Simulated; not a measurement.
# GeN₂ (triplet): one geometry, many settings at a displaced geometry (v1), part 2 of 2

Gaussian basis; the settings change from run to run.

## Step 6: NEVPT2(4,3)/STO-3G

Input file in.yaml:

```yaml
crystal:
  periodic: [false, false, false]
  atoms:
    - {symbol: Ge, position_ang: [-0.015433, -0.009008, 1.701040]}
    - {symbol: N, position_ang: [-0.016266, -0.025151, -0.271413]}
    - {symbol: N, position_ang: [0.031698, 0.034159, -1.429627]}
basis:
  gaussian: {orbitals: STO-3G}
magnetization: {spin_polarized: false, initial_magnetization: 2}
correlation: {method: sc_nevpt2, electrons: outside_noble_gas, active_space: {window: {electrons: 4, orbitals: 3}, states: [{multiplicity: 3, weights: [0.5, 1]}]}}
```

Started as:

```bash
dft run in.yaml --threads 1 --pin off --events-out ev --progress --plain --max-ram 2393MiB
```

What it wrote:

```text
Functional definition: HF
  name "HF"
  cite "Fock, Z. Phys. 61, 126 (1930) doi:10.1007/BF01340294"
  parent pbe
  exchange = exact_x
  correlation = 0
389 factors; integrals over basis functions are off by at most 3.8e-8 eV
mean field evaluation 1: about -58752.1158 eV, gradient 1.3e1 eV
mean field evaluation 2: about -58752.1624 eV, gradient 1.3e1 eV
mean field evaluation 4: about -58753.1079 eV, gradient 2.7e0 eV
mean field evaluation 8: about -58753.2225 eV, gradient 9.5e-4 eV
mean field evaluation 16: about -58751.6736 eV, gradient 8.7e0 eV
mean field -58753.22253608 eV, -2159.1411038363 hartree, gradient 3.8e-6 eV, S^2 2.000000; 2 other end points of the search recorded, 0 dependent functions left out
reference -58753.22253608 eV, -2159.1411038363 hartree; 24, 22 occupied and 4, 6 virtual orbitals, 389 factors
state -58753.08948210 eV, -2159.1362141928 hartree
state -58747.59938893 eV, -2158.9344569900 hartree
state -58753.08948210 eV, -2159.1362141928 hartree; corrected -58758.12378708 eV, -2159.3212214884 hartree
state -58747.59938893 eV, -2158.9344569900 hartree; corrected -58752.84938781 eV, -2159.1273908902 hartree
Total energy: -58754.60752090 eV, -2159.1920010896 hartree
```

It took 2.1 s on 1 thread of Arm Neoverse V1, shared host.

From the report: 4 determinants; active occupations (of the averaged states) 1.67, 1.33, 1.00.

## Step 7: MP2 on UHF/cc-pVDZ

Input file in.yaml:

```yaml
crystal:
  periodic: [false, false, false]
  atoms:
    - {symbol: Ge, position_ang: [-0.015433, -0.009008, 1.701040]}
    - {symbol: N, position_ang: [-0.016266, -0.025151, -0.271413]}
    - {symbol: N, position_ang: [0.031698, 0.034159, -1.429627]}
basis:
  gaussian: {orbitals: cc-pVDZ}
magnetization: {spin_polarized: true, initial_magnetization: 2}
correlation: {method: mp2, electrons: valence}
```

The command is unchanged.

What it wrote:

```text
Functional definition: HF
  name "HF"
  cite "Fock, Z. Phys. 61, 126 (1930) doi:10.1007/BF01340294"
  parent pbe
  exchange = exact_x
  correlation = 0
605 factors; integrals over basis functions are off by at most 7.1e-4 eV
mean field evaluation 1: about -59431.3896 eV, gradient 1.8e1 eV
mean field evaluation 2: about -59431.4778 eV, gradient 1.8e1 eV
mean field evaluation 4: about -59434.8909 eV, gradient 5.0e0 eV
mean field evaluation 8: about -59435.5744 eV, gradient 8.3e-1 eV
mean field evaluation 16: about -59435.6504 eV, gradient 1.3e-6 eV
mean field -59435.65037429 eV, -2184.2198643242 hartree, gradient 1.5e-6 eV, S^2 2.347021; 2 other end points of the search recorded, 0 dependent functions left out
11 core orbitals not correlated: weight in the atoms' cores, before any rotation towards them, 1.000 or more for the frozen orbitals, at most 0.000 for the correlated occupied ones
reference -59435.65037429 eV, -2184.2198643242 hartree; 13, 11 occupied and 31, 33 virtual orbitals, 605 factors
second order -9.68648737 eV of doubles, -0.00000000 eV of singles
Total energy: -59445.33686166 eV, -2184.5758361693 hartree
```

Wall time 1.4 s (1 thread of Arm Neoverse V1, shared host).

From the report: ⟨S²⟩ of the determinant 2.347 (pure triplet: 2.00).

## Step 8: NEVPT2(2,6)/cc-pVDZ

in.yaml, as its differences from that of step 7:

```diff
@@ -8,3 +8,3 @@
   gaussian: {orbitals: cc-pVDZ}
-magnetization: {spin_polarized: true, initial_magnetization: 2}
-correlation: {method: mp2, electrons: valence}
+magnetization: {spin_polarized: false, initial_magnetization: 2}
+correlation: {method: sc_nevpt2, electrons: outside_noble_gas, active_space: {window: {electrons: 2, orbitals: 6}, states: [{multiplicity: 3, weights: [1, 1, 0.5, 1]}]}}
```

Same command.

What it wrote:

```text
Functional definition: HF
  name "HF"
  cite "Fock, Z. Phys. 61, 126 (1930) doi:10.1007/BF01340294"
  parent pbe
  exchange = exact_x
  correlation = 0
1034 factors; integrals over basis functions are off by at most 1.8e-7 eV
mean field evaluation 1: about -59433.0148 eV, gradient 1.5e1 eV
mean field evaluation 2: about -59433.1232 eV, gradient 1.6e1 eV
mean field evaluation 4: about -59434.9070 eV, gradient 5.3e0 eV
mean field evaluation 8: about -59435.1449 eV, gradient 5.0e-1 eV
mean field evaluation 16: about -59435.1527 eV, gradient 8.5e-7 eV
mean field evaluation 32: about -59435.1516 eV, gradient 3.0e-1 eV
mean field -59435.15273759 eV, -2184.2015765131 hartree, gradient 8.5e-7 eV, S^2 2.000000; 2 other end points of the search recorded, 0 dependent functions left out
reference -59435.15273759 eV, -2184.2015765131 hartree; 24, 22 occupied and 31, 33 virtual orbitals, 1034 factors
state -59435.00442680 eV, -2184.1961261918 hartree
state -59433.04861912 eV, -2184.1242515854 hartree
state -59433.04771164 eV, -2184.1242182360 hartree
state -59432.98510442 eV, -2184.1219174634 hartree
state -59435.00442680 eV, -2184.1961261918 hartree; corrected -59445.47391439 eV, -2184.5808727644 hartree
state -59433.04861912 eV, -2184.1242515854 hartree; corrected -59442.76659792 eV, -2184.4813807192 hartree
state -59433.04771164 eV, -2184.1242182360 hartree; corrected -59442.76475303 eV, -2184.4813129208 hartree
state -59432.98510442 eV, -2184.1219174634 hartree; corrected -59442.70313852 eV, -2184.4790486293 hartree
Total energy: -59443.52172210 eV, -2184.5091310209 hartree
```

It took 9 s on 1 thread of Arm Neoverse V1, shared host.

From the report: 18 determinants; active occupations (of the averaged states) 0.63, 0.63, 0.37, 0.37, 0.00, 0.00.

## Step 9: CCSD(T) on UHF/cc-pVDZ

Input file in.yaml:

```yaml
crystal:
  periodic: [false, false, false]
  atoms:
    - {symbol: Ge, position_ang: [-0.015433, -0.009008, 1.701040]}
    - {symbol: N, position_ang: [-0.016266, -0.025151, -0.271413]}
    - {symbol: N, position_ang: [0.031698, 0.034159, -1.429627]}
basis:
  gaussian: {orbitals: cc-pVDZ}
magnetization: {spin_polarized: true, initial_magnetization: 2}
hamiltonian: {pseudopotentials: {relativity: scalar}}
correlation: {method: ccsd_t, electrons: outside_noble_gas, diis_vectors: 12}
output: {forces: true}
```

Same command.

What it wrote:

```text
Functional definition: HF
  name "HF"
  cite "Fock, Z. Phys. 61, 126 (1930) doi:10.1007/BF01340294"
  parent pbe
  exchange = exact_x
  correlation = 0
605 factors; integrals over basis functions are off by at most 7.1e-4 eV
mean field evaluation 1: about -59898.6471 eV, gradient 1.8e1 eV
mean field evaluation 2: about -59898.7361 eV, gradient 1.8e1 eV
mean field evaluation 4: about -59902.1753 eV, gradient 5.1e0 eV
mean field evaluation 8: about -59902.8624 eV, gradient 8.4e-1 eV
mean field evaluation 16: about -59902.9407 eV, gradient 1.9e-6 eV
mean field evaluation 32: about -59901.0673 eV, gradient 2.1e0 eV
mean field evaluation 64: about -59900.6037 eV, gradient 1.9e-2 eV
mean field evaluation 96: about -59899.1784 eV, gradient 7.5e0 eV
mean field evaluation 128: about -59900.6171 eV, gradient 8.5e-2 eV
mean field evaluation 160: about -59900.6037 eV, gradient 1.3e-2 eV
mean field evaluation 192: about -59899.1277 eV, gradient 3.3e-1 eV
mean field evaluation 224: about -59896.8097 eV, gradient 8.0e-3 eV
mean field -59902.94073028 eV, -2201.3924681663 hartree, gradient 2.0e-6 eV, S^2 2.346958; 6 other end points of the search recorded, 0 dependent functions left out
determinant -59902.94073028 eV, -2201.3924681663 hartree, with singles and doubles -59913.33560217 eV, -2201.7744726622 hartree
determinant -59900.61859836 eV, -2201.3071313922 hartree, with singles and doubles -59910.51463282 eV, -2201.6708039510 hartree
determinant -59900.60371794 eV, -2201.3065845466 hartree, with singles and doubles -59910.49152118 eV, -2201.6699546137 hartree
16 core orbitals not correlated: weight in the atoms' cores, before any rotation towards them, 0.996 or more for the frozen orbitals, at most 0.003 for the correlated occupied ones
reference -59902.94073028 eV, -2201.3924681663 hartree; 8, 6 occupied and 31, 33 virtual orbitals, 605 factors
second order -9.23170054 eV of doubles, -0.00000000 eV of singles
cycle   1  -10.39528428 eV  change   -4.1e-4 eV  update   4.3e-3
cycle   2  -10.39752158 eV  change   -2.2e-3 eV  update   2.4e-3
cycle   3  -10.39968368 eV  change   -2.2e-3 eV  update   2.0e-3
cycle   4  -10.39989717 eV  change   -2.1e-4 eV  update   5.1e-4
cycle   5  -10.40091879 eV  change   -1.0e-3 eV  update   1.9e-4
cycle   6  -10.40146795 eV  change   -5.5e-4 eV  update   7.0e-5
cycle   7  -10.40149885 eV  change   -3.1e-5 eV  update   3.2e-5
cycle   8  -10.40152379 eV  change   -2.5e-5 eV  update   1.5e-5
cycle   9  -10.40153193 eV  change   -8.1e-6 eV  update   3.6e-6
cycle  10  -10.40153420 eV  change   -2.3e-6 eV  update   1.4e-6
cycle  11  -10.40153533 eV  change   -1.1e-6 eV  update   6.6e-7
perturbative correction -0.45271788 eV, -0.0166370752 hartree
the calculation of the forces begins
Total energy: -59913.79498349 eV, -2201.7913546144 hartree
Relativity: scalar
Atom 0 at    -0.015433    -0.009008     1.701040 Å, force    -0.024042    -0.027591     0.862430 eV/Å
Atom 1 at    -0.016266    -0.025151    -0.271413 Å, force     0.185325     0.234639    -3.753349 eV/Å
Atom 2 at     0.031698     0.034159    -1.429627 Å, force    -0.161283    -0.207048     2.890919 eV/Å
Dipole moment:     0.000807     0.000348    -0.105230 e Å
```

It took 12 s on 1 thread of Arm Neoverse V1, shared host.

From the report: ⟨S²⟩ of the determinant 2.347 (pure triplet: 2.00); correlation -10.8543 eV; T1 0.055; largest double amplitude 0.10.

## Step 10: CISD/cc-pVDZ

Input file in.yaml:

```yaml
crystal:
  periodic: [false, false, false]
  atoms:
    - {symbol: Ge, position_ang: [-0.015433, -0.009008, 1.701040]}
    - {symbol: N, position_ang: [-0.016266, -0.025151, -0.271413]}
    - {symbol: N, position_ang: [0.031698, 0.034159, -1.429627]}
basis:
  gaussian: {orbitals: cc-pVDZ, fitting: {mean_field: def2-universal-jkfit}}
magnetization: {spin_polarized: false, initial_magnetization: 2}
correlation: {active_space: {ras: {orbitals: [11, 2, 31], electrons: 24, max_holes: 2, max_particles: 2}, fixed_orbitals: true}}
```

Same command.

What it wrote:

```text
Functional definition: HF
  name "HF"
  cite "Fock, Z. Phys. 61, 126 (1930) doi:10.1007/BF01340294"
  parent pbe
  exchange = exact_x
  correlation = 0
420 factors; integrals over basis functions are off by at most 1.7e-2 eV
mean field evaluation 1: about -59433.0857 eV, gradient 1.6e1 eV
mean field evaluation 2: about -59433.6406 eV, gradient 2.1e1 eV
mean field evaluation 4: about -59435.0692 eV, gradient 3.4e0 eV
mean field evaluation 8: about -59435.1489 eV, gradient 7.3e-5 eV
mean field evaluation 16: about -59434.7686 eV, gradient 5.9e0 eV
mean field -59435.14887469 eV, -2184.2014345541 hartree, gradient 1.5e-6 eV, S^2 2.000000; 2 other end points of the search recorded, 0 dependent functions left out
reference -59435.14887469 eV, -2184.2014345541 hartree; 24, 22 occupied and 31, 33 virtual orbitals, 420 factors
state -59445.20110282 eV, -2184.5708471243 hartree
Total energy: -59445.20110282 eV, -2184.5708471243 hartree
```

Run time: 54 s. Hardware: 1 thread of Arm Neoverse V1, shared host; peak memory 0.33 GiB.

From the report: 490,552 determinants.

## Step 11: The runs in one table

 † marks a result that the program doubts.

```
                                          level         correlated  functions  energy (eV)    time
                                     HF/cc-pVDZ                            55  -59435.1526   1.4 s
                MRCISD+Q(relaxed)(2,3)/STO-3G †  outside noble gas         28  -58758.5556  0.99 s
                         CCSD(T) on ROHF/STO-3G  outside noble gas         28  -58758.5740   1.5 s
BCCD(T) on ROHF/cc-pVDZ (beside a point charge)  outside noble gas         55  -59446.5126   2.4 s
    NEVPT2(4,3)/STO-3G (mean of several states)  outside noble gas         28  -58754.6075   2.1 s
                             MP2 on UHF/cc-pVDZ            valence         55  -59445.3369   1.4 s
   NEVPT2(2,6)/cc-pVDZ (mean of several states)  outside noble gas         55  -59443.5217     9 s
        CCSD(T) on UHF/cc-pVDZ (relativity set)  outside noble gas         55  -59913.7950    12 s
                                   CISD/cc-pVDZ            valence         55  -59445.2011    54 s
```

## Step 12: What came out

The summary covers parts 1 to 2.

| quantity | value |
| --- | --- |
| runs | 9 |
| quickest | MRCISD+Q(relaxed)(2,3)/STO-3G †, 0.99 s |
| slowest | CISD/cc-pVDZ, 54 s |

What this shows: Total energies in different bases, with other cores or another treatment of relativity can't be set against each other. CISD/cc-pVDZ took 55 times as long as MRCISD+Q(relaxed)(2,3)/STO-3G †; the jobs differ in more than the method.
